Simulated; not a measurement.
# Be3F2: what a guessed cell relaxes into, part 3 of 3

Where does this trial cell of Be3F2 go when cell and atoms are let free?

DFT PBE, scalar-relativistic, plane waves, PAW. The steps go on from the part before.

### Step 5. Spin check on a coarse mesh

File input.yaml:

```yaml
crystal:
  lattice:
    - [3.8977353175, 0.0, 0.0]
    - [0.0, 3.8977353175, 0.0]
    - [0.0, 0.0, 3.8977353175]
  atoms:
    - { symbol: Be, position: [0.5, 0.0, 0.0] }
    - { symbol: Be, position: [0.0, 0.5, 0.0] }
    - { symbol: Be, position: [0.0, 0.0, 0.5] }
    - { symbol: F, position: [0.5, 0.5, 0.5], spin: 1.0 }
    - { symbol: F, position: [0.0, 0.0, 0.0], spin: 1.0 }
basis:
  ecutwfc: 420
kpoints:
  mp_grid: { grid: [4, 4, 4] }
hamiltonian:
  xc: pbe
scf:
  occupations: { method: gaussian, width: 0.1 }
  lower_state_search: "off"
output:
  forces: true
  stress: true
  eigenvalues: true
  populations: true
magnetization:
  spin_polarized: true
```

The run is started by

```console
$ dft run input.yaml --threads 1 --pin off --max-ram 2560MiB --backend cpu --events-out ev --progress --plain --runs-dir out
```

Output, shortened:

```text
[...]
SCF converged after 20 iterations
Magnetization: 0.0001 μB (10.0001 up, 9.9999 down)
Absolute magnetization: 0.0001 μB (∫|ρ↑−ρ↓|, with the PAW one-centre terms)
Spin contamination: 0.0000 ħ² per cell (⟨S²⟩ above its minimum at these occupations)
[...]
  k-point 0 ↑: bands = ["-23.2665", "-17.8207", "-5.4340", "-5.4340", "-5.4340", "0.0209", "0.4650", "0.4650", "0.4650", "6.6430", "6.6430", "7.7969", "7.7969", "7.7969", "10.5967", "10.5967"]
[...]
--- Löwdin populations: 5 sites ---
  site symbol       q [e]    m [muB]
     0     Be      1.0818     0.0000
     1     Be      1.0818     0.0000
     2     Be      1.0818     0.0000
     3      F      7.6483     0.0000
     4      F      7.6904     0.0000
  spilling = 0.070799 (of n_electrons = 20.000000)
```

Wall time 2.4 s (1 thread of Arm Neoverse V2, shared host); peak memory 0.27 GiB.

Site by site:

```tsv
atom	Löwdin electrons
Be1	1.08
Be2	1.08
Be3	1.08
F4	7.65
F5	7.69
```

The Löwdin counts miss 1.42 of the 20 electrons, which the atomic orbitals do not span, so they are no charges.

The same cell is solved with trial moments on F. The largest site moment that stays is 0.00 μB and the cell's total 0.00 μB. The workflow keeps spin only above 0.25 μB on a site, so the next run goes without spin.

### Step 6. Final relaxation

The end of the coarse run is made exact in the group found at a tolerance of 0.06 Å and reduced to its primitive cell.

File input.yaml:

```yaml
crystal:
  lattice:
    - [3.8977353175, 0.0, 0.0]
    - [0.0, 3.8977353175, 0.0]
    - [0.0, 0.0, 3.8977353175]
  atoms:
    - { symbol: Be, position: [0.5, 0.0, 0.0] }
    - { symbol: Be, position: [0.0, 0.5, 0.0] }
    - { symbol: Be, position: [0.0, 0.0, 0.5] }
    - { symbol: F, position: [0.5, 0.5, 0.5] }
    - { symbol: F, position: [0.0, 0.0, 0.0] }
basis:
  ecutwfc: 420
kpoints:
  mp_grid: { grid: [10, 10, 10] }
hamiltonian:
  xc: pbe
scf:
  occupations: { method: gaussian, width: 0.1 }
output:
  forces: true
  stress: true
  eigenvalues: true
  write_density: true
  write_potential: true
  elf: true
  volumetric_format: npy
relax:
  adjacent_minimum: "off"
  f_tol: 0.01
  max_steps: 80
  cell: { stress_tol: 0.05 }
```

The run is started by

```console
$ dft run input.yaml --threads 1 --pin off --max-ram 2560MiB --backend cpu --events-out ev --progress --plain --runs-dir out
```

Output:

```text
Warning: RAYON_NUM_THREADS=1 ignored (pool sized by the plan → 1); use --threads N
[... 9 set-up lines as earlier in the session ...]
Crystal: 5 atoms, lattice volume = 59.216 Å³
Basis set: ecut = 420 eV, 1189 PW (Γ), exchange–correlation on 54×54×54 points (8 copies of the dense FFT grid, shifted against one another)
Bands: 15, of which v1, the nominal top of the filled ones, is band 10 counted from 1 (9 counted from 0)
[... 1 set-up line as earlier in the session ...]
Space group: Pm-3m (ITA 221), of the structure as read, at distance tolerance 3.9e-5 Å
k-points: 56 of 1000
[... 8 set-up lines as earlier in the session ...]
SCF iter   1: F=—  HF=-1887.946301 eV  |F-HF|=—  |Δ(HF+E_count)|=         —  Δρ=1.63e-2  dr2=1.94e-1  ethr=1.77e-3  ⟨swp⟩=5.5  Hψ=4678  notcnv=0
preconditioner: auto → none  [metal: Δε(μ)=0.033 eV  Ē_g=8.660 eV  σ=0.100 eV  W_gap=0.19  n_scr=6 (ndim 8)  ℏωp=19.3 eV  f_vac=0.000  D(μ)=2.20/eV (n_scr^D=18)  sad-step TF]
SCF iter   2: F=—  HF=-1887.927060 eV  |F-HF|=—  |Δ(HF+E_count)|=   1.92e-2  Δρ=9.51e-3  dr2=8.63e-2  ethr=9.69e-4  ⟨swp⟩=1.1  Hψ=1297  notcnv=0
SCF iter   3: F=—  HF=-1887.908133 eV  |F-HF|=—  |Δ(HF+E_count)|=   1.89e-2  Δρ=1.98e-3  dr2=3.63e-3  ethr=4.31e-4  ⟨swp⟩=2.0  Hψ=1021  notcnv=0
SCF iter   4: F=—  HF=-1887.907253 eV  |F-HF|=—  |Δ(HF+E_count)|=   8.80e-4  Δρ=1.23e-4  dr2=4.49e-6  ethr=1.81e-5  ⟨swp⟩=2.0  Hψ=1174  notcnv=0  defer=8
SCF iter   5: F=—  HF=-1887.907217 eV  |F-HF|=—  |Δ(HF+E_count)|=   3.61e-5  Δρ=2.88e-5  dr2=2.63e-7  ethr=2.24e-8  ⟨swp⟩=2.0  Hψ=1314  notcnv=0  defer=10
SCF iter   6: F=-1887.907217 eV  HF=-1887.907217 eV  |F-HF|=3.02e-10  |Δ(HF+E_count)|=   2.74e-8  Δρ=5.47e-6  dr2=8.90e-9  ethr=5.00e-10  ⟨swp⟩=9.1  Hψ=5511  notcnv=0
SCF 1 converged in 6 iterations: F = -1887.907217 eV  dr2 = 8.90e-9
relax step   1: F+E_penalty+E_count = -1887.90721702 eV  Δ(F+E_penalty+E_count) = +0.000e0 eV  max|allowed force component| = 4.511e-29 eV/Å  Δτ_max = 0.0000 Å  P = +0.080 GPa  Ω = 59.216 Å³  (6 SCF iters, dr2 threshold 1.00e-7 eV, accepted)
Crystal: 5 atoms, lattice volume = 59.267 Å³
[... 2 set-up lines as earlier in the session ...]
iter 1 solved again at ethr=1.60e-8 eV; its pass at ethr=3.10e-3 eV (dr2=3.20e-6 eV) is discarded
SCF iter   1: F=—  HF=-1887.907143 eV  |F-HF|=—  |Δ(HF+E_count)|=         —  Δρ=6.43e-5  dr2=3.50e-6  ethr=1.60e-8  ⟨swp⟩=2.0  Hψ=5040  notcnv=0
preconditioner: auto → none  [metal: Δε(μ)=0.028 eV  Ē_g=8.642 eV  σ=0.100 eV  W_gap=0.16  n_scr=6 (ndim 8)  ℏωp=19.3 eV  f_vac=0.000  D(μ)=2.70/eV (n_scr^D=26)]
SCF iter   2: F=—  HF=-1887.907103 eV  |F-HF|=—  |Δ(HF+E_count)|=   4.03e-5  Δρ=2.55e-5  dr2=4.18e-7  ethr=1.60e-8  ⟨swp⟩=2.1  Hψ=1269  notcnv=0
iter 3 did not close the SCF: its close was put off for the readings that it lacked (scf_convergence_deferred on its scf_iter line)
SCF iter   3: F=-1887.907102 eV  HF=-1887.907102 eV  |F-HF|=1.18e-8  |Δ(HF+E_count)|=   1.35e-7  Δρ=4.68e-6  dr2=1.50e-8  ethr=2.09e-9  ⟨swp⟩=1.7  Hψ=1160  notcnv=0
iter 4 did not close the SCF: its close was put off for the readings that it lacked (scf_convergence_deferred on its scf_iter line)
SCF iter   4: F=-1887.907102 eV  HF=-1887.907102 eV  |F-HF|=1.21e-11  |Δ(HF+E_count)|=   4.24e-9  Δρ=4.17e-7  dr2=8.21e-11  ethr=7.50e-11  ⟨swp⟩=2.3  Hψ=1154  notcnv=0
iter 5 did not close the SCF: its close was put off for the readings that it lacked (scf_convergence_deferred on its scf_iter line)
SCF iter   5: F=-1887.907102 eV  HF=-1887.907102 eV  |F-HF|=1.36e-12  |Δ(HF+E_count)|=  2.68e-11  Δρ=1.29e-7  dr2=4.51e-12  ethr=1.00e-12  ⟨swp⟩=1.1  Hψ=894  notcnv=0
SCF iter   6: F=-1887.907102 eV  HF=-1887.907102 eV  |F-HF|=6.82e-13  |Δ(HF+E_count)|=  2.96e-12  Δρ=7.95e-9  dr2=2.16e-14  ethr=1.00e-12  ⟨swp⟩=3.5  Hψ=3158  notcnv=0
SCF 2 converged in 6 iterations: F = -1887.907102 eV  dr2 = 2.16e-14
relax step   2: F+E_penalty+E_count = -1887.90710244 eV  Δ(F+E_penalty+E_count) = +1.146e-4 eV  max|allowed force component| = 2.554e-30 eV/Å  Δτ_max = 0.0000 Å  P = +0.022 GPa  Ω = 59.267 Å³  energy of the carried Pulay correction = -1.309e-4 eV  (6 SCF iters, accepted)
[... 1 set-up line as earlier in the session ...]
iter 1 solved again at ethr=5.50e-8 eV; its pass at ethr=3.10e-3 eV (dr2=1.10e-5 eV) is discarded
SCF iter   1: F=—  HF=-1887.907213 eV  |F-HF|=—  |Δ(HF+E_count)|=         —  Δρ=8.05e-6  dr2=1.48e-8  ethr=5.50e-8  ⟨swp⟩=3.1  Hψ=6831  notcnv=0
preconditioner: auto → none  [metal: Δε(μ)=0.028 eV  Ē_g=8.641 eV  σ=0.100 eV  W_gap=0.16  n_scr=6 (ndim 8)  ℏωp=19.3 eV  f_vac=0.000  D(μ)=2.70/eV (n_scr^D=26)]
SCF iter   2: F=—  HF=-1887.907174 eV  |F-HF|=—  |Δ(HF+E_count)|=   3.94e-5  Δρ=4.08e-6  dr2=5.75e-9  ethr=7.42e-11  ⟨swp⟩=3.0  Hψ=1826  notcnv=0
SCF iter   3: F=—  HF=-1887.907174 eV  |F-HF|=—  |Δ(HF+E_count)|=  2.94e-10  Δρ=2.25e-6  dr2=1.49e-9  ethr=2.87e-11  ⟨swp⟩=1.1  Hψ=849  notcnv=0
iter 4 did not close the SCF: its close was put off for the readings that it lacked (scf_convergence_deferred on its scf_iter line)
SCF iter   4: F=-1887.907174 eV  HF=-1887.907174 eV  |F-HF|=2.73e-12  |Δ(HF+E_count)|=  8.73e-10  Δρ=1.82e-7  dr2=3.80e-12  ethr=7.45e-12  ⟨swp⟩=2.2  Hψ=1308  notcnv=0
iter 5 did not close the SCF: its close was put off for the readings that it lacked (scf_convergence_deferred on its scf_iter line)
SCF iter   5: F=-1887.907174 eV  HF=-1887.907174 eV  |F-HF|=1.82e-12  |Δ(HF+E_count)|=  4.55e-13  Δρ=1.57e-7  dr2=7.78e-12  ethr=1.00e-12  ⟨swp⟩=1.0  Hψ=840  notcnv=0
iter 6 did not close the SCF: its close was put off for the readings that it lacked (scf_convergence_deferred on its scf_iter line)
SCF iter   6: F=-1887.907174 eV  HF=-1887.907174 eV  |F-HF|=2.27e-13  |Δ(HF+E_count)|=  4.32e-12  Δρ=4.70e-8  dr2=6.54e-13  ethr=1.00e-12  ⟨swp⟩=1.0  Hψ=840  notcnv=0
iter 7 did not close the SCF: its close was put off for the readings that it lacked (scf_convergence_deferred on its scf_iter line)
SCF iter   7: F=-1887.907174 eV  HF=-1887.907174 eV  |F-HF|=4.55e-13  |Δ(HF+E_count)|=  4.55e-13  Δρ=9.85e-9  dr2=3.21e-14  ethr=1.00e-12  ⟨swp⟩=1.0  Hψ=840  notcnv=0
SCF iter   8: F=-1887.907174 eV  HF=-1887.907174 eV  |F-HF|=2.27e-13  |Δ(HF+E_count)|=  4.55e-13  Δρ=7.96e-9  dr2=1.95e-14  ethr=1.00e-12  ⟨swp⟩=2.0  Hψ=2434  notcnv=0
SCF 3 converged in 8 iterations: F = -1887.907174 eV  dr2 = 1.95e-14
relax step   3: F+E_penalty+E_count = -1887.90717396 eV  Δ(F+E_penalty+E_count) = -7.152e-5 eV  max|allowed force component| = 2.508e-30 eV/Å  Δτ_max = 0.0000 Å  P = +0.027 GPa  Ω = 59.267 Å³  stress off target by 2.67e-2 GPa  SCF on the basis re-selected at this cell (its energy is not comparable with the rows above)  (8 SCF iters)
basis re-selected at this cell: Δ(F+E_penalty+E_count) = -7.152e-5 eV, ΔP = +0.005 GPa vs the last step (what re-selecting the basis moved, of the pressure what is left beyond the Pulay correction that the steps carried, after the strain that the cell walked since its last selection, with what the two solves' SCF thresholds leave and, on support functions, any second-order correction that the steps lacked; it is no measure of the basis error at this ecutwfc). This SCF's stress stands 2.67e-2 GPa from its target on what of the cell is left free (relax.cell.stress_tol is 5.00e-2 GPa) and its largest allowed force component is 2.51e-30 eV/Å (relax.f_tol is 1.00e-2 eV/Å): within both
SCF converged after 8 iterations
Free energy (F): -1887.907174 eV
Harris-Foulkes:  -1887.907174 eV  (|F-HF|=2.27e-13)
Internal energy: -1887.893658 eV  (E = F + TS)
E sigma→0 (E₀):  -1887.900416 eV
Entropy (-TS):   -0.013516 eV (-2.703 meV/atom)
Fermi energy:    5.666357 eV
--- Per-component energies (eV) ---
  E_band       = -99.148819
  E_kinetic    = 459.113462
  E_local      = -1403.065905  (includes V_loc(G=0)·N_el)
  E_nonlocal   = 158.547618
  E_hartree    = 538.924462
  E_xc         = -211.533107
  E_vxc        = -257.539420  (∫ρ·V_xc dr)
  E_paw        = -577.354616  (= ΣΔE_a)
  E_vpaw       = -134.057489  (= ΣTr[D̂ρ^β])
  E_aug_tail   = 0.003994  (compensation charges beyond the density's cutoff)
  E_ewald      = -852.529567
  E_smearing   = -0.013516  (= −TS)
  E_closure    = -0.000000  (closes the sum)
  Σ components = -1887.907174   (vs F -1887.907174, Δ=0.00e0)
--- Forces (eV/Å), atoms counted from 1 ---
  atom   1  Be    -0.00000000     0.00000000    -0.00000000
  atom   2  Be     0.00000000    -0.00000000    -0.00000000
  atom   3  Be     0.00000000     0.00000000    -0.00000000
  atom   4  F      0.00000000     0.00000000    -0.00000000
  atom   5  F     -0.00000000     0.00000000     0.00000000
  max |Σ_I F_I| component: 3.24e-30 eV/Å
--- Stress (GPa, compression-positive) ---
        0.026717       0.000000       0.000000
        0.000000       0.026717      -0.000000
        0.000000       0.000000       0.026717
  P = ⅓ Tr σ = 0.0267 GPa (0.267 kbar)
--- Band table (eV; the first three rows and the last of 56) ---
  k-point 0: bands = ["-23.2660", "-17.8277", "-5.4333", "-5.4333", "-5.4333", "0.0139", "0.4578", "0.4578", "0.4578", "6.6342", "6.6342", "7.7867", "7.7867", "7.7867", "10.5869"]
  k-point 1: bands = ["-23.2665", "-17.8264", "-5.4487", "-5.4244", "-5.4244", "-0.2036", "0.4621", "0.4621", "0.7469", "6.3401", "6.6912", "7.7901", "7.7901", "8.1094", "10.3398"]
  k-point 2: bands = ["-23.2676", "-17.8230", "-5.4881", "-5.4006", "-5.4006", "-0.5011", "0.4730", "0.4730", "1.2662", "5.7537", "6.8612", "7.8091", "7.8091", "8.7742", "9.7731"]
  k-point 55: bands = ["-23.2852", "-17.7717", "-5.3434", "-5.3434", "-5.3434", "-0.3840", "-0.3840", "-0.3840", "5.5129", "5.5129", "5.5129", "6.4443", "6.4443", "6.4443", "6.6309"]
--- Relaxed structure (2 steps of the walk, 2 accepted, 1 SCFs on fresh bases) ---
  F+E_penalty+E_count = -1887.90717396 eV   max|allowed force component| = 2.508e-30 eV/Å   (the final SCF, on the basis selected at the relaxed cell)
  cell:  # Å, volume = 59.2669 Å³
    - [3.8988587823684275, -3.209883240645393e-35, 0.0]
    - [-3.209883240645393e-35, 3.8988587823684275, 0.0]
    - [0.0, 0.0, 3.8988587823684275]
  atoms:
    - { symbol: Be, position: [0.5, 7.640126328518633e-39, 1.608447648109326e-39] }
    - { symbol: Be, position: [1.7692924129202557e-38, 0.5, 1.608447648109326e-39] }
    - { symbol: Be, position: [9.65068588865595e-39, -2.8549945753940546e-38, 0.5] }
    - { symbol: F, position: [0.5, 0.5, 0.5] }
    - { symbol: F, position: [1.6245321245904197e-37, -7.278225607694702e-38, -1.4476028832983937e-38] }
```

It took 7.8 s on 1 thread of Arm Neoverse V2, shared host; peak memory 0.33 GiB.

The steps of the relaxation:

```
step  energy from step 1 (eV/cell)  largest force component (eV/Å)  pressure (GPa)  volume (Å³)
   1                        0.0000                          0.0000            0.08        59.22
   2                        0.0001                          0.0000            0.02        59.27
   3                        0.0000                          0.0000            0.03        59.27
```

Step 1 is the start. Step 3 repeats the geometry before it on a plane-wave basis chosen anew for that cell, so its energy need not be comparable with the rows above.

|  | before | after | change |
| --- | --- | --- | --- |
| a (Å) | 3.898 | 3.899 | 0.0 % |
| b (Å) | 3.898 | 3.899 | 0.0 % |
| c (Å) | 3.898 | 3.899 | 0.0 % |
| volume (Å³/atom) | 11.84 | 11.85 | +0.1 % |
| shortest distance (Å) | 1.949 | 1.949 | 0.0 % |
| space group (0.01 Å) | Pm-3m | Pm-3m | same |

Forces and stress were held to the start's 48 operations: a distortion of lower symmetry was not tested.

Density in a lattice plane of the grid's cell (edges 3.90 and 3.90 Å, at 0.000 of the third edge), which holds Be and F.

Ten even steps from '0' (0.04 e/Å³) to '9' (14.18 e/Å³):
```
864210000000000000001246
432100000000000000000123
110000000000000000000001
000000000000000000000000
000000000000000000000000
000000000000000000000000
000000000000000000000000
000000000000000000000000
000000000000000000000000
000000000000000000000000
000000000000000000000000
000000000000000000000000
000000000000000000000000
000000000000000000000000
000000000000000000000000
000000000000000000000000
110000000000000000000001
432100000000000000000123
864210000000000000001246
985210000000000000001258
```
Columns run along the first of these edges and rows up along the second, over one cell in 24 and 20 even steps from the bottom left corner. Atoms in the plane (fractional): Be at (0.50, 0.00), Be at (0.00, 0.50), F at (0.00, 1.00).

ELF in the same plane.

Values, 12 rows by 12 columns:
```
0.72 0.78 0.66 0.28 0.25 0.08 0.02 0.08 0.25 0.28 0.66 0.78
0.75 0.66 0.38 0.20 0.34 0.37 0.31 0.37 0.34 0.20 0.38 0.66
0.37 0.28 0.20 0.26 0.46 0.56 0.58 0.56 0.46 0.26 0.20 0.28
0.23 0.25 0.34 0.46 0.49 0.48 0.45 0.48 0.49 0.46 0.34 0.25
0.02 0.08 0.37 0.56 0.48 0.35 0.29 0.35 0.48 0.56 0.37 0.08
0.00 0.02 0.31 0.58 0.45 0.29 0.23 0.29 0.45 0.58 0.31 0.02
0.02 0.08 0.37 0.56 0.48 0.35 0.29 0.35 0.48 0.56 0.37 0.08
0.23 0.25 0.34 0.46 0.49 0.48 0.45 0.48 0.49 0.46 0.34 0.25
0.37 0.28 0.20 0.26 0.46 0.56 0.58 0.56 0.46 0.26 0.20 0.28
0.75 0.66 0.38 0.20 0.34 0.37 0.31 0.37 0.34 0.20 0.38 0.66
0.72 0.78 0.66 0.28 0.25 0.08 0.02 0.08 0.25 0.28 0.66 0.78
0.48 0.72 0.75 0.37 0.23 0.02 0.00 0.02 0.23 0.37 0.75 0.72
```
Columns run along the first of these edges and rows up along the second, over one cell in 12 and 12 even steps from the bottom left corner. Atoms in the plane (fractional): Be at (0.50, 0.00), Be at (0.00, 0.50), F at (0.00, 1.00).

Both are smooth fields of the valence electrons: close to the nuclei they are not physical.

The highest ELF values outside the cores: 0.81 in the shell around F, 0.6 Å from F; 0.58 beside Be, off the lines to its neighbours, 1.0 Å from Be.

### Step 7. Variant: xc_grid 2, occupations.method tetrahedron, width left out

File input.yaml:

```yaml
crystal:
  lattice:
    - [3.8988587824, 0.0, 0.0]
    - [0.0, 3.8988587824, 0.0]
    - [0.0, 0.0, 3.8988587824]
  atoms:
    - { symbol: Be, position: [0.5, 0.0, 0.0] }
    - { symbol: Be, position: [0.0, 0.5, 0.0] }
    - { symbol: Be, position: [0.0, 0.0, 0.5] }
    - { symbol: F, position: [0.5, 0.5, 0.5] }
    - { symbol: F, position: [0.0, 0.0, 0.0] }
basis:
  ecutwfc: 420
  xc_grid: 2
kpoints:
  mp_grid: { grid: [10, 10, 10] }
hamiltonian:
  xc: pbe
scf:
  occupations: { method: tetrahedron }
output:
  forces: true
  eigenvalues: true
  stress: true
```

The run is started by

```console
$ dft run input.yaml --threads 1 --pin off --max-ram 2560MiB --backend cpu --events-out ev --progress --plain --runs-dir out
```

Output, shortened:

```text
Warning: output.forces, output.stress, relax.cell or npt_langevin: where a Kohn–Sham band that disperses or a degenerate level is filled in part under the method tetrahedron, the forces or the stress that this run publishes need not agree with its energy (scf.occupations.method in the [...]
Warning: RAYON_NUM_THREADS=1 ignored (pool sized by the plan → 1); use --threads N
[...]
[... 3 set-up lines as earlier in the session ...]
[...]
  atom   2  Be     0.00000000     0.00000000     0.00000000
  atom   3  Be     0.00000000    -0.00000000     0.00000000
  atom   4  F      0.00000000     0.00000000     0.00000000
  atom   5  F     -0.00000000     0.00000000     0.00000000
[...]
--- Stress (GPa, compression-positive) ---
        0.013634      -0.000000       0.000000
       -0.000000       0.013634       0.000000
        0.000000       0.000000       0.013634
  P = ⅓ Tr σ = 0.0136 GPa (0.136 kbar)
--- Band table (eV; the first three rows and the last of 56) ---
  k-point 0: bands = ["-23.2675", "-17.8507", "-5.4342", "-5.4342", "-5.4342", "0.0140", "0.4382", "0.4382", "0.4382", "6.6355", "6.6355", "7.7848", "7.7848", "7.7848", "10.5892"]
[...]
```

It took 2.3 s on 1 thread of Arm Neoverse V2, shared host; peak memory 0.31 GiB.

```tsv
run	ending	energy change	pressure (GPa)	gap (eV)	force (eV/Å)	cycles	time
step 6	converged	0	0.0	0.00	0.00	-	7.8 s
variant	converged	+0.2 meV/atom (σ→0)	0.0	0.00	0.00	7	2.3 s
```

Changing the smearing hardly moves the energy: +0.2 meV/atom.

### Step 8. Summary of results

This closing draws on all 3 parts. Changes of volume or cell count from the first structure of part 1.

```
                                                              quantity                                                                      value
                                symmetry at the end (tolerance 0.05 Å)                                                space group Pm-3m (No. 221)
                                                     conventional cell  a = 3.899 Å, b = 3.899 Å, c = 3.899 Å, α = 90.00°, β = 90.00°, γ = 90.00°
                                                                volume                                                              11.85 Å³/atom
energy over the elements (uncorrected; H, N, O, F and Cl as molecules)                                                              +0.32 eV/atom
                                                       gap on the mesh                                                               none (metal)
```

**Reading.** The space group Pm-3m (No. 221) is kept, and the volume per atom grows by 31.5 % from the first guess. With a positive formation energy it can't be a ground state. No finished test with a distortion of lower symmetry is shown, so the end may be a saddle point. A spin-polarised run here lost its starting moments, which speaks against magnetism, though one start doesn't rule it out. Other magnetic orders were not searched.
